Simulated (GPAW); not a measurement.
Input of a GPAW 26.7.0 run:

run.py

```python
from ase.dft.bandgap import bandgap
from ase.io import read, write
from ase.units import GPa
from gpaw import GPAW, PW

atoms = read('POSCAR')

calc = GPAW(mode=PW(800),
            xc='MGGA_X_R2SCAN+MGGA_C_R2SCAN',
            kpts={'size': (10, 10, 10), 'gamma': True},
            occupations={'name': 'fermi-dirac', 'width': 0.05},
            setups={'Hf': ':d,6.0'},
            nbands=17,
            convergence={'density': 1e-05, 'energy': 1e-05},
            maxiter=150,
            txt='gpaw.txt')
atoms.calc = calc
energy = atoms.get_potential_energy()
forces = atoms.get_forces()
stress = atoms.get_stress()
calc.write('gs.gpw')
write('result.traj', atoms)
print(f'Energy: {energy:.6f} eV')
print('Forces (eV/A):')
print(forces.round(4))
print('Stress (GPa):', (stress / GPa).round(3))
print('Fermi level:', round(calc.get_fermi_level(), 4), 'eV')
print(f'Gap: {bandgap(calc)[0]:.4f} eV, direct: {bandgap(calc, direct=True)[0]:.4f} eV')
```

File POSCAR:

```
HfB
1.0
    0.0000000000      2.3100000000      2.3100000000
    2.3100000000      0.0000000000      2.3100000000
    2.3100000000      2.3100000000      0.0000000000
Hf B
1 1
Direct
    0.5000000000      0.5000000000      0.5000000000
    0.0000000000      0.0000000000      0.0000000000
```

Potentials or basis: GPAW PAW data sets (gpaw-data 1.2.1), pw.

Launch:

```console
$ OMP_NUM_THREADS=1 python run.py
```

(1) Predict the pressure.

(2) Predict the band gap on the k mesh.

Results:

(1) 54.7 GPa.

(2) none (metal or under the smearing width).

Caveat: the pressure on the cell as given is tens of GPa; the PAW data sets were made with another functional, which shifts forces and pressure a little; U without spin polarisation on a metal has little footing; the U is typed as a test and isn't derived for this compound.

Run time: the r2SCAN+U single point behind this (2 atoms in its input) took 72 s of wall time on one thread of Arm Neoverse V2. The host was shared, so the time is rough.
